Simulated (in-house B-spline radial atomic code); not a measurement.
# At²⁸⁺: ionisation energy by several methods

How far do functionals differ on the ionisation energy of At²⁸⁺? Each run solves At²⁸⁺ and then the next ion ([Kr] 4d10 4f10).

Method: scalar-relativistic (X2C), several functionals, spin-polarised; spherical all-electron atom at the radial basis limit. Code: in-house B-spline radial atomic code version 1.

## (1) Starting point

| Item | Value |
| --- | --- |
| element | astatine (Z = 85) |
| charge | +28 |
| electrons | 57 |
| configuration | [Kr] 4d10 4f11 |
| nucleus | Fermi, rms radius 5.539 fm |

The outer shells:

[Kr] 4d10 4f11
```
[Kr] core
4d [↑↓][↑↓][↑↓][↑↓][↑↓]
4f [↑↓][↑↓][↑↓][↑↓][↑ ][↑ ][↑ ]
```

Where spins are not typed, each open shell is filled with up spins first.

## (2) exchange-only LDA

Settings of the run:

```ini
Z = 85
electrons = 57.0
configuration = [Kr] 4d10 4f11
hamiltonian = x2c
method = lda,
spin_polarised = True
nucleus = fermi
rms_radius = 5.539118752509976
mass_number = 210
atomic_mass = 209.987147423
speed_of_light = 137.035999084
```

The program writes no log. Results of the run, from its result record (rounded, main fields):

```text
{
  "status": "converged",
  "scf [iteration, energy, orbital gradient]": [
    [1, -22341.9658846, 5.53],
    [2, -22453.5819405, 2.59],
    [3, -22487.9984969, 0.705],
    [4, -22490.8334249, 0.182],
    [5, -22490.9674905, 0.0954],
    [6, -22491.0226436, 0.00351],
    [7, -22491.0227036, 0.000147],
    [8, -22491.0227038, 2.03e-06],
    [9, -22491.0227038, 5.68e-08]
  ],
  "energy [hartree]": {"total": -22491.0227038, "kinetic": 26596.8298134, "nuclear": -55483.5971839, "coulomb": 6763.30508012, "xc": -367.560413331},
  "orbitals [hartree, bohr; first row names the columns]": [
    ["name", "occ", "eps", "<r>", "<r^2>", "<1/r>", "r_max"],
    ["1s up", 1.0, -3537.6122, 0.014409, 0.00029608, 121.06, 0.008277],
    ["1s down", 1.0, -3537.6127, 0.014409, 0.00029608, 121.06, 0.008277],
    ["2s up", 1.0, -666.67107, 0.063406, 0.0048305, 28.672, 0.054167],
    ["2s down", 1.0, -666.66348, 0.063404, 0.0048302, 28.672, 0.054166],
    ["2p up", 3.0, -575.34587, 0.058094, 0.0041477, 22.305, 0.044794],
    ["2p down", 3.0, -575.33977, 0.058092, 0.0041475, 22.306, 0.044794],
    ["3s up", 1.0, -185.71443, 0.1652, 0.031369, 10.238, 0.15347],
    ["3s down", 1.0, -185.58483, 0.16514, 0.031346, 10.243, 0.15343],
    ["3p up", 3.0, -159.62723, 0.1672, 0.032534, 8.5713, 0.15365],
    ["3p down", 3.0, -159.49524, 0.16713, 0.032505, 8.576, 0.1536],
    ["3d up", 5.0, -132.76327, 0.15239, 0.027159, 7.8604, 0.12535],
    ["3d down", 5.0, -132.65876, 0.1523, 0.027124, 7.8647, 0.12529],
    ["4s up", 1.0, -65.723731, 0.35706, 0.14387, 4.3803, 0.34113],
    ["4s down", 1.0, -65.53098, 0.35726, 0.14402, 4.3763, 0.34118],
    ["4p up", 3.0, -56.906508, 0.37756, 0.16175, 3.7781, 0.35853],
    ["4p down", 3.0, -56.722883, 0.37783, 0.16198, 3.7741, 0.35862],
    ["4d up", 5.0, -46.746436, 0.38957, 0.17417, 3.4026, 0.36138],
    ["4d down", 5.0, -46.566784, 0.38999, 0.17454, 3.3981, 0.36153],
    ["4f up", 7.0, -35.992897, 0.3807, 0.16768, 3.0931, 0.31313],
    ["4f down", 4.0, -35.79633, 0.38145, 0.16841, 3.0886, 0.31347]
  ],
  "sum_r [bohr^k]": {"-1": 683.261, "1": 14.42993, "2": 5.41443},
  "radius_at_0.001 [bohr]": 1.219,
  "radius_enclosing [bohr]": {"0.5": 0.2194, "0.9": 0.4888, "0.99": 0.7128},
  "slater [hartree]": {
    "F0(4d up,4d up)": 2.3047,
    "F2(4d up,4d up)": 1.1747,
    "F4(4d up,4d up)": 0.79425,
    "F0(4d up,4d down)": 2.3034,
    "F2(4d up,4d down)": 1.1742,
    "F4(4d up,4d down)": 0.79387,
    "F0(4d up,4f up)": 2.3238,
    "F2(4d up,4f up)": 1.1602,
    "F4(4d up,4f up)": 0.7537,
    "G1(4d up,4f up)": 1.2618,
    "G3(4d up,4f up)": 0.84461,
    "G5(4d up,4f up)": 0.61274,
    "F0(4d up,4f down)": 2.3217,
    "F2(4d up,4f down)": 1.1591,
    "F4(4d up,4f down)": 0.75292,
    "F0(4d down,4d down)": 2.3022,
    "F2(4d down,4d down)": 1.1737,
    "F4(4d down,4d down)": 0.7935,
    "F0(4d down,4f up)": 2.3226,
    "F2(4d down,4f up)": 1.1597,
    "F4(4d down,4f up)": 0.75332,
    "F0(4d down,4f down)": 2.3205,
    "F2(4d down,4f down)": 1.1585,
    "F4(4d down,4f down)": 0.75255,
    "G1(4d down,4f down)": 1.2614,
    "G3(4d down,4f down)": 0.84376,
    "G5(4d down,4f down)": 0.61194,
    "F0(4f up,4f up)": 2.379,
    "F2(4f up,4f up)": 1.2389,
    "F4(4f up,4f up)": 0.80291,
    "F6(4f up,4f up)": 0.58559,
    "F0(4f up,4f down)": 2.3767,
    "F2(4f up,4f down)": 1.2372,
    "F4(4f up,4f down)": 0.80171,
    "F6(4f up,4f down)": 0.58468,
    "F0(4f down,4f down)": 2.3744,
    "F2(4f down,4f down)": 1.2356,
    "F4(4f down,4f down)": 0.80052,
    "F6(4f down,4f down)": 0.58377
  },
  "ionisation_energy [hartree]": 36.8077439
}
```

Wall time 0.29 s (1 thread, shared host).

The run also solves the next ion with the same method; the record keeps the difference, ionisation_energy. radius_at_0.001 is where the density falls to 0.001 electrons per bohr³.

Radial density 4πr²n(r) and radial functions P(r) = rR(r):

```
r (bohr)     4πr²n  4d down  4f down
 0.00124     31.43   0.0001   0.0000
 0.00179     46.77   0.0002   0.0000
 0.00259     67.03   0.0006   0.0000
 0.00374     90.54   0.0015   0.0000
 0.00541     112.8   0.0039   0.0000
 0.00782     125.4   0.0101   0.0001
  0.0113     121.6   0.0255   0.0004
  0.0163     107.8   0.0623   0.0015
  0.0236     109.9   0.1459   0.0054
  0.0342     143.0   0.3154   0.0188
  0.0494     161.7   0.5999   0.0596
  0.0714     133.2   0.9468   0.1705
   0.103     136.6   1.0906   0.4220
   0.149     145.7   0.5921   0.8731
   0.216     89.81  -0.6400   1.4218
   0.312     95.98  -1.6980   1.7002
   0.452     66.50  -1.5806   1.3951
   0.653     12.75  -0.6959   0.7065
   0.944    0.5274  -0.1235   0.1768
    1.36  0.003121  -0.0064   0.0159
```

Clear maxima of the radial density (full grid of the record): 0.0094, 0.049, 0.12, 0.31 bohr.

## (3) LDA (PW92)

Settings: those of step 2 with these lines changed.

```diff
@@ -4,3 +4,3 @@
 hamiltonian = x2c
-method = lda,
+method = lda,pw
 spin_polarised = True
```

Result record:

```text
{
  "status": "converged",
  "scf [iteration, energy, orbital gradient]": [
    [1, -22348.5567967, 5.53],
    [2, -22460.4928303, 2.59],
    [3, -22494.876938, 0.706],
    [4, -22497.7147313, 0.182],
    [5, -22497.8497344, 0.0955],
    [6, -22497.904958, 0.00353],
    [7, -22497.9050185, 0.000148],
    [8, -22497.9050186, 2.05e-06],
    [9, -22497.9050186, 5.78e-08]
  ],
  "energy [hartree]": {"total": -22497.9050186, "kinetic": 26598.6135916, "nuclear": -55486.2549905, "coulomb": 6764.21438663, "xc": -374.47800633},
  "orbitals [hartree, bohr; first row names the columns]": [
    ["name", "occ", "eps", "<r>"],
    ["1s up", 1.0, -3537.77, 0.014409],
    ["1s down", 1.0, -3537.7704, 0.014409],
    ["2s up", 1.0, -666.80318, 0.063405],
    ["2s down", 1.0, -666.79571, 0.063403],
    ["2p up", 3.0, -575.47865, 0.058093],
    ["2p down", 3.0, -575.47264, 0.058091],
    ["3s up", 1.0, -185.82935, 0.1652],
    ["3s down", 1.0, -185.70466, 0.16514],
    ["3p up", 3.0, -159.74184, 0.1672],
    ["3p down", 3.0, -159.61493, 0.16712],
    ["3d up", 5.0, -132.87918, 0.15238],
    ["3d down", 5.0, -132.77855, 0.15229],
    ["4s up", 1.0, -65.825858, 0.35703],
    ["4s down", 1.0, -65.643789, 0.35722],
    ["4p up", 3.0, -57.007538, 0.3775],
    ["4p down", 3.0, -56.834541, 0.37777],
    ["4d up", 5.0, -46.846317, 0.38947],
    ["4d down", 5.0, -46.67733, 0.3899],
    ["4f up", 7.0, -36.091884, 0.38054],
    ["4f down", 4.0, -35.906356, 0.38129]
  ],
  "sum_r [bohr^k]": {"-1": 683.2926, "1": 14.42671, "2": 5.41137},
  "ionisation_energy [hartree]": 36.9192238
}
```

Run time: 0.26 s. Hardware: 1 thread, shared host.

## (4) BLYP

Settings: those of step 3 with these lines changed.

```diff
@@ -4,3 +4,3 @@
 hamiltonian = x2c
-method = lda,pw
+method = b88,lyp
 spin_polarised = True
```

Result record:

```text
{
  "status": "converged",
  "scf [iteration, energy, orbital gradient]": [
    [1, -22363.9243024, 5.46],
    [2, -22476.4700918, 2.49],
    [3, -22510.2132746, 0.674],
    [4, -22513.0056291, 0.181],
    [5, -22513.1379215, 0.0924],
    [6, -22513.1922337, 0.00348],
    [7, -22513.1922942, 0.000114],
    [8, -22513.1922943, 2.27e-06],
    [9, -22513.1922943, 2.98e-08]
  ],
  "energy [hartree]": {"total": -22513.1922943, "kinetic": 26630.3042731, "nuclear": -55519.0072881, "coulomb": 6765.4239877, "xc": -389.913266932},
  "orbitals [hartree, bohr; first row names the columns]": [
    ["name", "occ", "eps", "<r>"],
    ["1s up", 1.0, -3541.2853, 0.014396],
    ["1s down", 1.0, -3541.2858, 0.014396],
    ["2s up", 1.0, -667.3715, 0.063357],
    ["2s down", 1.0, -667.367, 0.063356],
    ["2p up", 3.0, -575.66372, 0.058075],
    ["2p down", 3.0, -575.6601, 0.058074],
    ["3s up", 1.0, -185.96464, 0.16506],
    ["3s down", 1.0, -185.84181, 0.16499],
    ["3p up", 3.0, -159.77143, 0.16712],
    ["3p down", 3.0, -159.64565, 0.16703],
    ["3d up", 5.0, -132.86891, 0.15235],
    ["3d down", 5.0, -132.77154, 0.15225],
    ["4s up", 1.0, -65.872465, 0.35683],
    ["4s down", 1.0, -65.685053, 0.35703],
    ["4p up", 3.0, -57.024321, 0.37734],
    ["4p down", 3.0, -56.846586, 0.37762],
    ["4d up", 5.0, -46.840685, 0.38941],
    ["4d down", 5.0, -46.666094, 0.38984],
    ["4f up", 7.0, -36.068609, 0.3807],
    ["4f down", 4.0, -35.875413, 0.38146]
  ],
  "sum_r [bohr^k]": {"-1": 683.7595, "1": 14.42512, "2": 5.410496},
  "ionisation_energy [hartree]": 36.887476
}
```

It took 0.28 s on 1 thread, shared host.

## (5) BP86

Settings: those of step 4 with these lines changed.

```diff
@@ -4,3 +4,3 @@
 hamiltonian = x2c
-method = b88,lyp
+method = b88,p86
 spin_polarised = True
```

Result record:

```text
{
  "status": "converged",
  "scf [iteration, energy, orbital gradient]": [
    [1, -22365.0018469, 5.47],
    [2, -22477.8604266, 2.49],
    [3, -22511.3717572, 0.681],
    [4, -22514.1704298, 0.182],
    [5, -22514.3078598, 0.0933],
    [6, -22514.3623643, 0.00367],
    [7, -22514.3624272, 0.000138],
    [8, -22514.3624273, 1.97e-06],
    [9, -22514.3624273, 3.04e-08]
  ],
  "energy [hartree]": {"total": -22514.3624273, "kinetic": 26631.1561033, "nuclear": -55520.4382525, "coulomb": 6766.03168093, "xc": -391.111959073},
  "orbitals [hartree, bohr; first row names the columns]": [
    ["name", "occ", "eps", "<r>"],
    ["1s up", 1.0, -3541.3764, 0.014396],
    ["1s down", 1.0, -3541.3768, 0.014396],
    ["2s up", 1.0, -667.37943, 0.063356],
    ["2s down", 1.0, -667.37501, 0.063354],
    ["2p up", 3.0, -575.66681, 0.058074],
    ["2p down", 3.0, -575.66325, 0.058072],
    ["3s up", 1.0, -185.98709, 0.16505],
    ["3s down", 1.0, -185.86572, 0.16498],
    ["3p up", 3.0, -159.78931, 0.16711],
    ["3p down", 3.0, -159.66502, 0.16703],
    ["3d up", 5.0, -132.87756, 0.15235],
    ["3d down", 5.0, -132.78141, 0.15225],
    ["4s up", 1.0, -65.899844, 0.35682],
    ["4s down", 1.0, -65.717309, 0.35703],
    ["4p up", 3.0, -57.050486, 0.3773],
    ["4p down", 3.0, -56.877617, 0.37757],
    ["4d up", 5.0, -46.860908, 0.38932],
    ["4d down", 5.0, -46.691126, 0.38975],
    ["4f up", 7.0, -36.084365, 0.38047],
    ["4f down", 4.0, -35.895767, 0.38124]
  ],
  "sum_r [bohr^k]": {"-1": 683.7773, "1": 14.42142, "2": 5.405938},
  "ionisation_energy [hartree]": 36.9084324
}
```

It took 0.27 s on 1 thread, shared host.

## (6) SCAN

Settings: those of step 5 with these lines changed.

```diff
@@ -4,3 +4,3 @@
 hamiltonian = x2c
-method = b88,p86
+method = scan,scan
 spin_polarised = True
```

Result record:

```text
{
  "status": "converged",
  "scf [iteration, energy, orbital gradient]": [
    [1, -22512.5658766, 0.385],
    [2, -22512.5852287, 0.00216],
    [3, -22512.5852413, 0.00112],
    [4, -22512.585243, 0.000555],
    [5, -22512.5852434, 4.47e-05],
    [6, -22512.5852434, 1.6e-05],
    [7, -22512.5852434, 2.74e-06],
    [8, -22512.5852434, 9.31e-08]
  ],
  "energy [hartree]": {"total": -22512.5852434, "kinetic": 26625.3753916, "nuclear": -55514.7247423, "coulomb": 6766.13242203, "xc": -389.368314688},
  "orbitals [hartree, bohr; first row names the columns]": [
    ["name", "occ", "eps", "<r>"],
    ["1s up", 1.0, -3544.7252, 0.014398],
    ["1s down", 1.0, -3544.7257, 0.014398],
    ["2s up", 1.0, -669.08537, 0.063333],
    ["2s down", 1.0, -669.07673, 0.063332],
    ["2p up", 3.0, -576.93655, 0.058077],
    ["2p down", 3.0, -576.92955, 0.058076],
    ["3s up", 1.0, -186.90997, 0.16492],
    ["3s down", 1.0, -186.7841, 0.16483],
    ["3p up", 3.0, -160.46475, 0.16707],
    ["3p down", 3.0, -160.32693, 0.16696],
    ["3d up", 5.0, -133.27333, 0.15245],
    ["3d down", 5.0, -133.15578, 0.15233],
    ["4s up", 1.0, -66.396952, 0.35683],
    ["4s down", 1.0, -66.160707, 0.35713],
    ["4p up", 3.0, -57.431409, 0.37703],
    ["4p down", 3.0, -57.205695, 0.37744],
    ["4d up", 5.0, -47.065777, 0.38907],
    ["4d down", 5.0, -46.838847, 0.3897],
    ["4f up", 7.0, -36.138823, 0.38028],
    ["4f down", 4.0, -35.883947, 0.38133]
  ],
  "sum_r [bohr^k]": {"-1": 683.6858, "1": 14.41812, "2": 5.401338},
  "ionisation_energy [hartree]": 36.885906
}
```

It took 0.52 s on 1 thread, shared host.

Meta-GGA runs start from a PBE run whose iterations are not counted.

## (7) The ladder

| method | rung | total energy (hartree) | ΔSCF (eV) | −ε highest (eV) | ΔSCF less tabulated (eV) |
| --- | --- | --- | --- | --- | --- |
| exchange-only LDA | LDA | -22491.0227 | 1001.59 | 974.07 (4f down) | +11.59 |
| LDA (PW92) | LDA | -22497.9050 | 1004.62 | 977.06 (4f down) | +14.62 |
| BLYP | GGA | -22513.1923 | 1003.76 | 976.22 (4f down) | +13.76 |
| BP86 | GGA | -22514.3624 | 1004.33 | 976.77 (4f down) | +14.33 |
| SCAN | meta-GGA | -22512.5852 | 1003.72 | 976.45 (4f down) | +13.72 |

What this shows: The tabulated ionisation energy is 990 ± 50 eV (tabulated theoretical; NIST Atomic Spectra Database). exchange-only LDA comes nearest (+11.59 eV) and LDA (PW92) is farthest (+14.62 eV, 1.5 %). Mean absolute error by rung (exchange-only levels left out): LDA 14.62 eV, GGA 14.04 eV, meta-GGA 13.72 eV. The table's own uncertainty is as large as these misses, so the order means little. All methods miss on the same side by much the same amount, which points to something that they share. Relativistic terms that these runs lack can be as large as the gaps between close methods, so the nearest may be so by luck. Spin-orbit coupling is left out. Open shells are averaged (over orientations, and over spins where the run is restricted), while tables refer to the lowest levels.

Members of this set that are not shown: 2 used exact exchange with fractional occupations of an open shell, which is unsound here.

Cost against accuracy (CPU time on one thread of a shared host; * marks runs that also wrote radial tables):

| method | CPU time | miss (eV) |
| --- | --- | --- |
| LDA (PW92) | 0.26 s | +14.62 |
| BP86 | 0.27 s | +14.33 |
| exchange-only LDA* | 0.28 s | +11.59 |
| BLYP | 0.28 s | +13.76 |
| SCAN | 0.52 s | +13.72 |
